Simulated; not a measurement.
# GePt: energy landscapes, part 4 of 4

Aim: for GePt, break the symmetry and see whether a relaxation comes back.

DFT PBEsol, scalar-relativistic, plane waves, PAW.

## (8) Relaxing from there

input.yaml reads:

```yaml
crystal:
  lattice:
    - [5.5455124997, -0.0074904771, -0.0474707865]
    - [-0.0048282897, 3.8274546194, 0.1045869623]
    - [-0.0503802447, 0.1721977825, 6.1204021356]
  atoms:
    - { symbol: Ge, position: [0.8105699948, 0.740766543, 0.5776273996] }
    - { symbol: Ge, position: [0.1928141323, 0.2803912708, 0.4177610862] }
    - { symbol: Ge, position: [0.679676708, 0.2507832095, 0.0866088149] }
    - { symbol: Ge, position: [0.3112301095, 0.7413111812, 0.8987345644] }
    - { symbol: Pt, position: [0.9989993154, 0.7591605495, 0.186875256] }
    - { symbol: Pt, position: [0.0003844029, 0.2319217581, 0.8145541813] }
    - { symbol: Pt, position: [0.5102315647, 0.2490562132, 0.6916363267] }
    - { symbol: Pt, position: [0.4960937724, 0.7466092748, 0.3262023709] }
basis:
  ecutwfc: 420
kpoints:
  mp_grid: { grid: [6, 10, 6] }
hamiltonian:
  xc: pbesol
scf:
  occupations: { method: gaussian, width: 0.15 }
output:
  forces: true
  stress: true
  eigenvalues: true
relax:
  adjacent_minimum: "off"
  f_tol: 0.01
  max_steps: 80
  cell: { stress_tol: 0.1 }
```

The run is started by

```
$ dft run input.yaml --threads 2 --pin off --max-ram 5120MiB --backend cpu --events-out ev --progress --plain --runs-dir out
```

The program printed:

```text
Warning: RAYON_NUM_THREADS=2 ignored (pool sized by the plan → 2); use --threads N
Engine: dft, x86_64-unknown-linux-gnu
Pseudopotentials: kind: paw
Pseudopotential: Ge, paw, valence charge 14, recommended cutoff 420 eV (normal), Ge.paw
Pseudopotential: Pt, paw, valence charge 18, recommended cutoff 420 eV (normal), Pt.paw
Functional definition: PBEsol
  exchange = pbesol_x
  correlation = pbesol_c
Crystal: 8 atoms, lattice volume = 129.798 Å³
Basis set: ecut = 420 eV, 2541 PW (Γ), exchange–correlation on 80×54×90 points (8 copies of the dense FFT grid, shifted against one another)
Bands: 77, of which v1, the nominal top of the filled ones, is band 64 counted from 1 (63 counted from 0)
Symmetry: 1 space group operations
Space group: P1 (ITA 1), of the structure as read, at distance tolerance 5.1e-5 Å
k-points: 184 of 360 (time reversal used)
Non-local potential: Ge, projectors of the file, l = 0: 2, l = 1: 2, l = 2: 3, l = 3: 1
Non-local potential: Pt, projectors of the file, l = 0: 3, l = 1: 2, l = 2: 2, l = 3: 1
PAW form: soft (Blöchl's): semilocal exchange-correlation on the pseudo side does not see the compensation charge
PAW frozen core: Ge, regenerated for the run's functional, and the local potential with it (the file was generated under x = pbe(κ = 0.804, μ = 0.2195149727645171), c = pbe(β = 0.06672455060314922))
PAW frozen core: Pt, regenerated for the run's functional, and the local potential with it (the file was generated under x = pbe(κ = 0.804, μ = 0.2195149727645171), c = pbe(β = 0.06672455060314922))
PAW one-centre angular grid: Ge, 590 points (default); XC on 64 Gauss nodes
PAW one-centre angular grid: Pt, 590 points (default); XC on 64 Gauss nodes
Initial density: superposition of atomic densities (neutral atoms: chi_scale 0, normalization atom), corrected by the library's trained network
Initial wavefunctions: pseudopotential atomic-orbital guess
Functional: x = pbesol(κ = 0.804, μ = 0.12345679012345678), c = pbesol(β = 0.046)
SCF iter   1: F=—  HF=-66552.785769 eV  |F-HF|=—  |Δ(HF+E_count)|=         —  Δρ=5.71e-3  dr2=3.77e-2  ethr=1.77e-3  ⟨swp⟩=5.1  Hψ=46250  notcnv=0  defer=101
preconditioner: auto → Kerker (q_TF=auto, 2.722 Å⁻¹)  [metal: Δε(μ)=0.034 eV  Ē_g=17.315 eV  σ=0.150 eV  W_gap=0.13  n_scr=42 (ndim 8)  ℏωp=31.9 eV  f_vac=0.001  D(μ)=2.61/eV (n_scr^D=12)]
SCF iter   2: F=—  HF=-66552.781358 eV  |F-HF|=—  |Δ(HF+E_count)|=   4.41e-3  Δρ=2.91e-3  dr2=1.04e-2  ethr=2.94e-5  ⟨swp⟩=3.0  Hψ=28318  notcnv=0  defer=101
SCF iter   3: F=—  HF=-66552.779504 eV  |F-HF|=—  |Δ(HF+E_count)|=   1.85e-3  Δρ=7.34e-4  dr2=6.15e-4  ethr=8.15e-6  ⟨swp⟩=2.0  Hψ=17125  notcnv=0  defer=101
SCF iter   4: F=—  HF=-66552.779321 eV  |F-HF|=—  |Δ(HF+E_count)|=   1.82e-4  Δρ=3.05e-4  dr2=1.37e-4  ethr=4.80e-7  ⟨swp⟩=2.3  Hψ=19576  notcnv=0  defer=101
SCF iter   5: F=—  HF=-66552.779302 eV  |F-HF|=—  |Δ(HF+E_count)|=   1.94e-5  Δρ=6.96e-5  dr2=1.31e-5  ethr=1.07e-7  ⟨swp⟩=2.5  Hψ=23446  notcnv=0  defer=101
SCF iter   6: F=—  HF=-66552.779309 eV  |F-HF|=—  |Δ(HF+E_count)|=   6.66e-6  Δρ=2.37e-5  dr2=1.19e-6  ethr=1.02e-8  ⟨swp⟩=2.4  Hψ=16971  notcnv=0  defer=101
SCF iter   7: F=-66552.779308 eV  HF=-66552.779309 eV  |F-HF|=5.13e-8  |Δ(HF+E_count)|=   2.49e-8  Δρ=7.10e-6  dr2=8.01e-8  ethr=7.81e-11  ⟨swp⟩=7.3  Hψ=56074  notcnv=0
SCF 1 converged in 7 iterations: F = -66552.779308 eV  dr2 = 8.01e-8
relax step   1: F+E_penalty+E_count = -66552.77930850 eV  Δ(F+E_penalty+E_count) = +0.000e0 eV  max|allowed force component| = 1.845e0 eV/Å  Δτ_max = 0.0000 Å  P = +2.012 GPa  Ω = 129.798 Å³  (7 SCF iters, dr2 threshold 1.00e-7 eV, accepted)
Crystal: 8 atoms, lattice volume = 129.913 Å³
Basis set: ecut = 420 eV, 2549 PW (Γ), exchange–correlation on 80×54×90 points (8 copies of the dense FFT grid, shifted against one another)
Initial density: handed on by an earlier stage of this run
Initial wavefunctions: those handed on with the density
iter 1 solved again at ethr=9.18e-5 eV; its pass at ethr=3.10e-3 eV (dr2=1.18e-1 eV) is discarded
SCF iter   1: F=—  HF=-66553.306324 eV  |F-HF|=—  |Δ(HF+E_count)|=         —  Δρ=1.44e-2  dr2=1.18e-1  ethr=9.18e-5  ⟨swp⟩=1.8  Hψ=66432  notcnv=0
preconditioner: auto → Kerker (q_TF=auto, 2.722 Å⁻¹)  [metal: Δε(μ)=0.006 eV  Ē_g=17.363 eV  σ=0.150 eV  W_gap=0.02  n_scr=42 (ndim 8)  ℏωp=31.9 eV  f_vac=0.001  D(μ)=2.10/eV (n_scr^D=10)]
SCF iter   2: F=—  HF=-66553.285987 eV  |F-HF|=—  |Δ(HF+E_count)|=   2.03e-2  Δρ=7.95e-3  dr2=3.99e-2  ethr=9.18e-5  ⟨swp⟩=1.0  Hψ=14168  notcnv=0
SCF iter   3: F=—  HF=-66553.276484 eV  |F-HF|=—  |Δ(HF+E_count)|=   9.50e-3  Δρ=8.71e-4  dr2=1.18e-3  ethr=3.11e-5  ⟨swp⟩=2.4  Hψ=21358  notcnv=0
SCF iter   4: F=—  HF=-66553.276335 eV  |F-HF|=—  |Δ(HF+E_count)|=   1.49e-4  Δρ=4.01e-4  dr2=2.26e-4  ethr=9.18e-7  ⟨swp⟩=2.0  Hψ=23123  notcnv=0
SCF iter   5: F=—  HF=-66553.276249 eV  |F-HF|=—  |Δ(HF+E_count)|=   8.58e-5  Δρ=1.39e-4  dr2=3.36e-5  ethr=1.77e-7  ⟨swp⟩=2.1  Hψ=22196  notcnv=0
SCF iter   6: F=—  HF=-66553.276240 eV  |F-HF|=—  |Δ(HF+E_count)|=   9.34e-6  Δρ=5.34e-5  dr2=5.14e-6  ethr=2.63e-8  ⟨swp⟩=2.0  Hψ=22984  notcnv=0
SCF iter   7: F=—  HF=-66553.276239 eV  |F-HF|=—  |Δ(HF+E_count)|=   5.47e-7  Δρ=2.22e-5  dr2=9.33e-7  ethr=6.25e-10  ⟨swp⟩=5.8  Hψ=56895  notcnv=0
SCF iter   8: F=-66553.276239 eV  HF=-66553.276239 eV  |F-HF|=4.52e-8  |Δ(HF+E_count)|=   1.28e-7  Δρ=7.52e-6  dr2=1.19e-7  ethr=6.25e-10  ⟨swp⟩=4.0  Hψ=39241  notcnv=0
SCF 2 converged in 8 iterations: F = -66553.276239 eV  dr2 = 1.19e-7
relax step   2: F+E_penalty+E_count = -66553.27623889 eV  Δ(F+E_penalty+E_count) = -4.969e-1 eV  max|allowed force component| = 4.070e-1 eV/Å  Δτ_max = 0.1058 Å  P = +0.254 GPa  Ω = 129.913 Å³  energy of the carried Pulay correction = -3.921e-5 eV  (8 SCF iters, dr2 threshold 8.00e-7 eV, accepted)
Crystal: 8 atoms, lattice volume = 129.768 Å³
Basis set: ecut = 420 eV, 2551 PW (Γ), exchange–correlation on 80×54×90 points (8 copies of the dense FFT grid, shifted against one another)
iter 1 solved again at ethr=2.40e-5 eV; its pass at ethr=3.10e-3 eV (dr2=3.07e-2 eV) is discarded
SCF iter   1: F=—  HF=-66553.337045 eV  |F-HF|=—  |Δ(HF+E_count)|=         —  Δρ=7.05e-3  dr2=3.02e-2  ethr=2.40e-5  ⟨swp⟩=1.2  Hψ=58706  notcnv=0
preconditioner: auto → Kerker (q_TF=auto, 2.722 Å⁻¹)  [metal: Δε(μ)=0.005 eV  Ē_g=17.347 eV  σ=0.150 eV  W_gap=0.02  n_scr=42 (ndim 8)  ℏωp=31.9 eV  f_vac=0.001  D(μ)=2.13/eV (n_scr^D=10)]
SCF iter   2: F=—  HF=-66553.331448 eV  |F-HF|=—  |Δ(HF+E_count)|=   5.60e-3  Δρ=3.86e-3  dr2=9.65e-3  ethr=2.36e-5  ⟨swp⟩=1.0  Hψ=14168  notcnv=0
SCF iter   3: F=—  HF=-66553.329017 eV  |F-HF|=—  |Δ(HF+E_count)|=   2.43e-3  Δρ=3.69e-4  dr2=1.70e-4  ethr=7.54e-6  ⟨swp⟩=2.8  Hψ=24782  notcnv=0
SCF iter   4: F=—  HF=-66553.328969 eV  |F-HF|=—  |Δ(HF+E_count)|=   4.83e-5  Δρ=1.59e-4  dr2=3.87e-5  ethr=1.33e-7  ⟨swp⟩=2.0  Hψ=23011  notcnv=0
SCF iter   5: F=—  HF=-66553.328960 eV  |F-HF|=—  |Δ(HF+E_count)|=   8.97e-6  Δρ=3.92e-5  dr2=2.95e-6  ethr=3.03e-8  ⟨swp⟩=2.0  Hψ=22964  notcnv=0
SCF iter   6: F=-66553.328959 eV  HF=-66553.328959 eV  |F-HF|=7.62e-7  |Δ(HF+E_count)|=   2.56e-7  Δρ=1.86e-5  dr2=6.90e-7  ethr=6.25e-10  ⟨swp⟩=5.8  Hψ=57476  notcnv=0
SCF 3 converged in 6 iterations: F = -66553.328959 eV  dr2 = 6.90e-7
relax step   3: F+E_penalty+E_count = -66553.32895857 eV  Δ(F+E_penalty+E_count) = -5.272e-2 eV  max|allowed force component| = 2.814e-2 eV/Å  Δτ_max = 0.0623 Å  P = -0.337 GPa  Ω = 129.768 Å³  energy of the carried Pulay correction = +1.023e-5 eV  (6 SCF iters, dr2 threshold 8.00e-7 eV, accepted)
[... 11 lines left out ...]
relax step   4: F+E_penalty+E_count = -66553.32687262 eV  Δ(F+E_penalty+E_count) = +2.086e-3 eV  max|allowed force component| = 4.721e-2 eV/Å  Δτ_max = 0.0151 Å  P = +1.160 GPa  Ω = 128.580 Å³  energy of the carried Pulay correction = +4.162e-4 eV  (6 SCF iters, dr2 threshold 8.00e-7 eV, rejected (line search))
[... 15 lines left out ...]
relax step   5: F+E_penalty+E_count = -66553.33055758 eV  Δ(F+E_penalty+E_count) = -1.599e-3 eV  max|allowed force component| = 2.379e-3 eV/Å  Δτ_max = 0.0075 Å  P = -0.020 GPa  Ω = 129.445 Å³  energy of the carried Pulay correction = +1.202e-4 eV  (9 SCF iters, accepted)
Basis set: ecut = 420 eV, 2543 PW (Γ), exchange–correlation on 80×50×90 points (8 copies of the dense FFT grid, shifted against one another)
Initial wavefunctions: pseudopotential atomic-orbital guess (no wavefunctions were taken with the density)
iter 1 solved again at ethr=9.08e-8 eV; its pass at ethr=3.10e-3 eV (dr2=1.16e-4 eV) is discarded
SCF iter   1: F=—  HF=-66553.329193 eV  |F-HF|=—  |Δ(HF+E_count)|=         —  Δρ=9.31e-4  dr2=2.50e-5  ethr=9.08e-8  ⟨swp⟩=3.3  Hψ=79281  notcnv=0
preconditioner: auto → Kerker (q_TF=auto, 2.723 Å⁻¹)  [metal: Δε(μ)=0.004 eV  Ē_g=17.358 eV  σ=0.150 eV  W_gap=0.02  n_scr=42 (ndim 8)  ℏωp=32.0 eV  f_vac=0.001  D(μ)=2.12/eV (n_scr^D=10)]
SCF iter   2: F=—  HF=-66553.330161 eV  |F-HF|=—  |Δ(HF+E_count)|=   9.67e-4  Δρ=4.74e-4  dr2=6.43e-6  ethr=1.96e-8  ⟨swp⟩=2.0  Hψ=16462  notcnv=0
SCF iter   3: F=—  HF=-66553.330493 eV  |F-HF|=—  |Δ(HF+E_count)|=   3.32e-4  Δρ=1.06e-5  dr2=2.52e-8  ethr=5.03e-9  ⟨swp⟩=1.0  Hψ=14170  notcnv=0
SCF iter   4: F=—  HF=-66553.330493 eV  |F-HF|=—  |Δ(HF+E_count)|=   1.35e-8  Δρ=2.51e-6  dr2=4.69e-9  ethr=1.97e-11  ⟨swp⟩=2.0  Hψ=23038  notcnv=0
SCF iter   5: F=—  HF=-66553.330493 eV  |F-HF|=—  |Δ(HF+E_count)|=  7.28e-11  Δρ=8.73e-7  dr2=8.10e-10  ethr=3.67e-12  ⟨swp⟩=2.6  Hψ=26490  notcnv=0
SCF iter   6: F=-66553.330493 eV  HF=-66553.330493 eV  |F-HF|=2.91e-11  |Δ(HF+E_count)|=  1.46e-10  Δρ=2.82e-7  dr2=1.52e-10  ethr=1.00e-12  ⟨swp⟩=4.2  Hψ=43665  notcnv=0
SCF 6 converged in 6 iterations: F = -66553.330493 eV  dr2 = 1.52e-10
relax step   6: F+E_penalty+E_count = -66553.33049328 eV  Δ(F+E_penalty+E_count) = +6.429e-5 eV  max|allowed force component| = 2.300e-3 eV/Å  Δτ_max = 0.0000 Å  P = -0.017 GPa  Ω = 129.445 Å³  stress off target by 2.74e-2 GPa  SCF on the basis re-selected at this cell (its energy is not comparable with the rows above)  (6 SCF iters)
basis re-selected at this cell: Δ(F+E_penalty+E_count) = +6.429e-5 eV, ΔP = +0.003 GPa vs the last step (what re-selecting the basis moved, of the pressure what is left beyond the Pulay correction that the steps carried, after the strain that the cell walked since its last selection, with what the two solves' SCF thresholds leave and, on support functions, any second-order correction that the steps lacked; it is no measure of the basis error at this ecutwfc). The dense FFT grid was sized anew with the basis: this SCF ran on 40×25×45 points, the steps before it on 40×27×45, so part of this shift can come from that change (see relax.cell in the input reference). This SCF's stress stands 2.74e-2 GPa from its target on what of the cell is left free (relax.cell.stress_tol is 1.00e-1 GPa) and its largest allowed force component is 2.30e-3 eV/Å (relax.f_tol is 1.00e-2 eV/Å): within both
SCF converged after 6 iterations
Free energy (F): -66553.330493 eV
Harris-Foulkes:  -66553.330493 eV  (|F-HF|=2.91e-11)
Internal energy: -66553.306587 eV  (E = F + TS)
E sigma→0 (E₀):  -66553.318540 eV
Entropy (-TS):   -0.023906 eV (-2.988 meV/atom)
Fermi energy:    17.757582 eV
--- Per-component energies (eV) ---
  E_band       = -1086.410300
  E_kinetic    = 3007.114171
  E_local      = -15044.251243  (includes V_loc(G=0)·N_el)
  E_nonlocal   = 2492.643701
  E_hartree    = 6177.566524
  E_xc         = -1346.164477
  E_vxc        = -1475.277085  (∫ρ·V_xc dr)
  E_paw        = -45184.877458  (= ΣΔE_a)
  E_vpaw       = -2421.776094  (= ΣTr[D̂ρ^β])
  E_aug_tail   = 0.002014  (compensation charges beyond the density's cutoff)
  E_ewald      = -16660.159490
  E_core_change = 4.819670  (= ΣΔE_core)
  E_smearing   = -0.023906  (= −TS)
  E_closure    = -0.000000  (closes the sum)
  Σ components = -66553.330493   (vs F -66553.330493, Δ=0.00e0)
--- Forces (eV/Å), atoms counted from 1 ---
  atom   1  Ge     0.00012867    -0.00019360    -0.00081540
  atom   2  Ge    -0.00014831     0.00008356     0.00081008
  atom   3  Ge    -0.00005903     0.00002423    -0.00082535
  atom   4  Ge     0.00001642     0.00013015     0.00076322
  atom   5  Pt     0.00068878    -0.00024173    -0.00226608
  atom   6  Pt    -0.00064094    -0.00014779     0.00230033
  atom   7  Pt    -0.00069496     0.00029003    -0.00218441
  atom   8  Pt     0.00070935     0.00005514     0.00221763
  max |Σ_I F_I| component: 3.91e-9 eV/Å
--- Stress (GPa, compression-positive) ---
       -0.021262      -0.005853      -0.004635
       -0.005853      -0.019344      -0.001483
       -0.004635      -0.001482      -0.009116
  P = ⅓ Tr σ = -0.0166 GPa (-0.166 kbar)
--- Band table (eV; the first three rows and the last of 184) ---
  k-point 0: bands = ["-81.4103", "-81.4064", "-81.4060", "-81.4022", "-35.7057", "-35.6959", "-35.6825", "-35.6508", "-35.6234", "-35.6199", "-35.6085", "-35.6038", "-35.5815", "-35.5701", "-35.5553", "-35.5526", "-7.4080", "-7.4005", "-7.3981", "-7.3952", "-7.3837", "-7.3694", "-7.3608", "-7.3596", "-7.3554", "-7.3536", "-7.3487", "-7.3477", "-7.3405", "-7.3367", "-7.3363", "-7.3358", "-7.3336", "-7.3332", "-7.3308", "-7.3294", "4.5937", "7.6715", "7.7506", "8.9317", "10.2711", "10.2898", "11.7068", "11.8883", "12.0079", "12.1587", "12.3263", "12.7799", "12.9438", "12.9686", "13.4085", "13.7245", "13.7360", "14.4053", "14.4638", "14.6131", "14.7328", "14.7818", "14.9456", "15.0511", "15.2732", "16.2422", "16.3255", "16.7602", "18.3771", "18.6708", "20.7561", "20.9674", "21.1196", "21.4639", "22.5030", "22.8744", "22.9097", "23.4863", "23.9418", "24.0828", "25.1432"]
  k-point 1: bands = ["-81.4102", "-81.4073", "-81.4052", "-81.4023", "-35.7052", "-35.6971", "-35.6801", "-35.6535", "-35.6213", "-35.6192", "-35.6095", "-35.6048", "-35.5805", "-35.5707", "-35.5552", "-35.5528", "-7.4073", "-7.4008", "-7.3977", "-7.3952", "-7.3827", "-7.3704", "-7.3599", "-7.3592", "-7.3552", "-7.3541", "-7.3494", "-7.3487", "-7.3415", "-7.3379", "-7.3362", "-7.3353", "-7.3327", "-7.3323", "-7.3318", "-7.3288", "4.7153", "7.1171", "8.0810", "8.8783", "9.9113", "11.0655", "11.6639", "11.9511", "12.0472", "12.1999", "12.2927", "12.6326", "12.9529", "13.0056", "13.3268", "13.3799", "13.7686", "14.2920", "14.4847", "14.5030", "14.5382", "14.6668", "14.9147", "15.0256", "15.7667", "16.1093", "16.7878", "16.8089", "18.6245", "18.7821", "20.4797", "20.5773", "21.3230", "21.7549", "21.7669", "22.8086", "23.2589", "23.9664", "24.0544", "24.4745", "24.7186"]
  k-point 2: bands = ["-81.4098", "-81.4083", "-81.4042", "-81.4027", "-35.7038", "-35.6994", "-35.6745", "-35.6599", "-35.6174", "-35.6167", "-35.6119", "-35.6076", "-35.5780", "-35.5725", "-35.5548", "-35.5534", "-7.4057", "-7.4019", "-7.3967", "-7.3952", "-7.3800", "-7.3728", "-7.3581", "-7.3575", "-7.3552", "-7.3546", "-7.3514", "-7.3509", "-7.3427", "-7.3407", "-7.3357", "-7.3334", "-7.3333", "-7.3315", "-7.3313", "-7.3287", "5.0728", "6.3641", "8.3339", "8.7374", "10.0759", "11.3550", "11.8153", "12.0847", "12.1016", "12.1419", "12.2597", "12.3273", "12.9557", "13.1346", "13.1781", "13.4256", "13.6561", "14.0319", "14.2320", "14.2803", "14.4432", "14.6973", "14.9500", "15.3258", "15.5489", "16.0750", "17.1016", "17.7633", "18.6467", "19.1192", "19.7746", "20.0324", "21.3422", "21.7523", "22.3892", "23.4351", "23.4754", "23.6225", "24.4693", "24.7954", "24.8047"]
  k-point 183: bands = ["-81.4062", "-81.4062", "-81.4061", "-81.4061", "-35.6762", "-35.6762", "-35.6761", "-35.6761", "-35.6132", "-35.6131", "-35.6131", "-35.6130", "-35.5800", "-35.5799", "-35.5799", "-35.5798", "-7.3944", "-7.3944", "-7.3944", "-7.3944", "-7.3734", "-7.3734", "-7.3734", "-7.3734", "-7.3481", "-7.3481", "-7.3481", "-7.3481", "-7.3380", "-7.3380", "-7.3380", "-7.3380", "-7.3262", "-7.3262", "-7.3262", "-7.3262", "7.8009", "7.8012", "7.8014", "7.8016", "10.7325", "10.7326", "10.7326", "10.7326", "12.5267", "12.5267", "12.5269", "12.5269", "13.2422", "13.2422", "13.2423", "13.2424", "14.2275", "14.2275", "14.2277", "14.2278", "14.7443", "14.7444", "14.7445", "14.7445", "15.2737", "15.2738", "15.2739", "15.2739", "20.2160", "20.2164", "20.2166", "20.2168", "20.8088", "20.8094", "20.8096", "20.8096", "22.5603", "22.5608", "22.5609", "22.5614", "25.4112"]
--- Relaxed structure (5 steps of the walk, 4 accepted, 1 SCFs on fresh bases) ---
  F+E_penalty+E_count = -66553.33049328 eV   max|allowed force component| = 2.300e-3 eV/Å   (the final SCF, on the basis selected at the relaxed cell)
  cell:  # Å, volume = 129.4448 Å³
    - [5.741262737192938, 0.0002613952872962434, 0.00016325604411088213]
    - [0.0001849832947834469, 3.701782069379596, 1.3482797029673588e-5]
    - [0.00016745439014508728, 0.00013229245783030752, 6.090685831315879]
  atoms:
    - { symbol: Ge, position: [0.8150752769032507, 0.7500340668202283, 0.5881020743120474] }
    - { symbol: Ge, position: [0.18492479185544827, 0.24999465964855877, 0.41189759435724166] }
    - { symbol: Ge, position: [0.6849198355384767, 0.2499861943093945, 0.08810241334224889] }
    - { symbol: Ge, position: [0.3150818450977104, 0.7499841266059147, 0.9118991197799082] }
    - { symbol: Pt, position: [0.9992267896562809, 0.7500268009797116, 0.19121587137727106] }
    - { symbol: Pt, position: [0.0007722286634375909, 0.25003623765286875, 0.8087828719911663] }
    - { symbol: Pt, position: [0.5007732413722539, 0.2499624922504732, 0.6912111046393379] }
    - { symbol: Pt, position: [0.49922599091314107, 0.7499754218328493, 0.3087889502007771] }
```

It took 5 min on 2 threads of Intel Xeon 6975P-C (Granite Rapids), shared host; peak memory 1.4 GiB.

The steps of the relaxation:

| step | energy from step 1 (eV/cell) | largest force component (eV/Å) | pressure (GPa) | volume (Å³) |
| --- | --- | --- | --- | --- |
| 1 | 0.0000 | 1.8451 | 2.01 | 129.80 |
| 2 | -0.4969 | 0.4070 | 0.25 | 129.91 |
| 3 | -0.5497 | 0.0281 | -0.34 | 129.77 |
| 4 | -0.5476 | 0.0472 | 1.16 | 128.58 |
| 5 | -0.5513 | 0.0024 | -0.02 | 129.44 |
| 6 | -0.5512 | 0.0023 | -0.02 | 129.44 |

Step 1 is the start. Step 6 repeats the geometry before it on a plane-wave basis chosen anew for that cell, so its energy need not be comparable with the rows above. Step 4 was tried and not accepted.

|  | before | after | change |
| --- | --- | --- | --- |
| a (Å) | 5.546 | 5.741 | +3.5 % |
| b (Å) | 3.829 | 3.702 | -3.3 % |
| c (Å) | 6.123 | 6.091 | -0.5 % |
| α (°) | 86.82 | 90.00 | +3.7 % |
| β (°) | 90.96 | 90.00 | -1.1 % |
| γ (°) | 90.16 | 89.99 | -0.2 % |
| volume (Å³/atom) | 16.22 | 16.18 | -0.3 % |
| shortest distance (Å) | 2.306 | 2.486 | +7.8 % |
| space group (0.01 Å) | P1 | Pnma | changed |

## (9) Outcome

What follows sums up all 4 parts. Changes of volume or cell count from the first structure of part 1.

| quantity | value |
| --- | --- |
| cost of the disturbance (symmetry broken, then relaxed, step 3) | 834.6 meV/atom |
| end of the relaxation, from the reference (symmetry broken, then relaxed, step 3) | +42.9 meV/atom |
| final space group (symmetry broken, then relaxed, step 3) | Pnma (tolerance 0.05 Å; reference Pnma) |
| volume change (symmetry broken, then relaxed, step 3) | +3.50 % |
| cost of the disturbance (test of stability by relaxation, step 6) | 68.9 meV/atom |
| end of the relaxation, from the reference (test of stability by relaxation, step 6) | -0.0 meV/atom |
| final space group (test of stability by relaxation, step 6) | Pnma (tolerance 0.05 Å; reference Pnma) |
| volume change (test of stability by relaxation, step 6) | +0.02 % |

Symmetry broken, then relaxed, step 3: it ends 42.9 meV/atom above the reference, in another local minimum or on a flat stretch. Test of stability by relaxation, step 6: the relaxation returns to the undisturbed structure, within 1.5 meV/atom: a sign of a true local minimum against this disturbance. Spin-orbit coupling is left out for Pt.
